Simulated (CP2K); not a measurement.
Runs of CP2K 2026.2 on RuW. The structure is hexagonal, space group P-6m2 (No. 187). The conventional cell has a = 2.767 Å, b = 2.767 Å, c = 4.462 Å, α = 90.00°, β = 90.00°, γ = 120.00°. W (site symmetry -6m2) is surrounded by 6 Ru at 2.74 Å and 6 W at 2.77 Å. Ru (site symmetry -6m2) is surrounded by 6 W at 2.74 Å and 6 Ru at 2.77 Å. The cell comes from a database or a generator and needn't be the stable form of this composition.

```tsv
task	level	potentials or basis	cell	k mesh	smearing	EPS_DEFAULT	NGRIDS	EXTRAPOLATION	optimiser	most steps	gap on the mesh (eV)	pressure (GPa)	largest force (eV/Å)
relaxation of cell and atoms	LDA	GTH_POTENTIALS W GTH-PADE-q14, Ru GTH-PADE-q16; TZVP-MOLOPT-PBE-GTH basis	relaxed	8 × 8 × 5	fermi-dirac 0.1 eV	1.0E-9	4	USE_PREV_P	BFGS	40	none	0.0	0.07
band structure	LDA	GTH_POTENTIALS W GTH-PADE-q14, Ru GTH-PADE-q16; TZVP-MOLOPT-PBE-GTH basis	as given	11 × 11 × 6	fermi-dirac 0.05 eV	1.0E-10	5	-	-	-	none	(a)	-
relaxation of cell and atoms	LDA	GTH_POTENTIALS W GTH-PADE-q14, Ru GTH-PADE-q16; TZVP-MOLOPT-PBE-GTH basis	relaxed	8 × 8 × 5	fermi-dirac 0.05 eV	1.0E-9	5	USE_PREV_P	BFGS	40	none	0.0	0.08
band structure	r2SCAN	POTENTIAL_UZH W GTH-SCAN-q14, Ru GTH-SCAN-q16; TZVP-MOLOPT-SCAN-GTH basis	as given	11 × 11 × 6	fermi-dirac 0.05 eV	1.0E-9	4	-	-	-	none	2.2	-
```

Alike in all rows: no spin polarisation.

Question: Fill in the values left out.

Answer: (a) -23.2.

Caveats: the basis of atomic orbitals isn't converged, which shifts pressures, moduli and gaps; more than 0.5 GPa of stress was left at the end, so the final cell isn't listed (some runs); so large a pressure means that the cell lies far from this level's equilibrium, or that cutoff or potentials fall short (some runs).

A k mesh can miss the band edges, and the runs leave out spin-orbit coupling on Ru, W.

A gap of «none» marks a metal or a gap under the smearing width.

Not every run made on this cell is shown here.

Wall times with 2 atoms in the input: LDA band structure, 2.4 min on one thread of Arm Neoverse V1; r2SCAN band structure, 4.1 min on one thread of Arm Neoverse V2; LDA cell relaxation (2 runs), 16 min each on one thread of Arm Neoverse V2. Launch command of the longest: `OMP_NUM_THREADS=1 cp2k.psmp -i ruw_vcrelax.inp -o ruw_vcrelax.out`. Each time covers all that its run computed. The hosts were shared with other jobs.
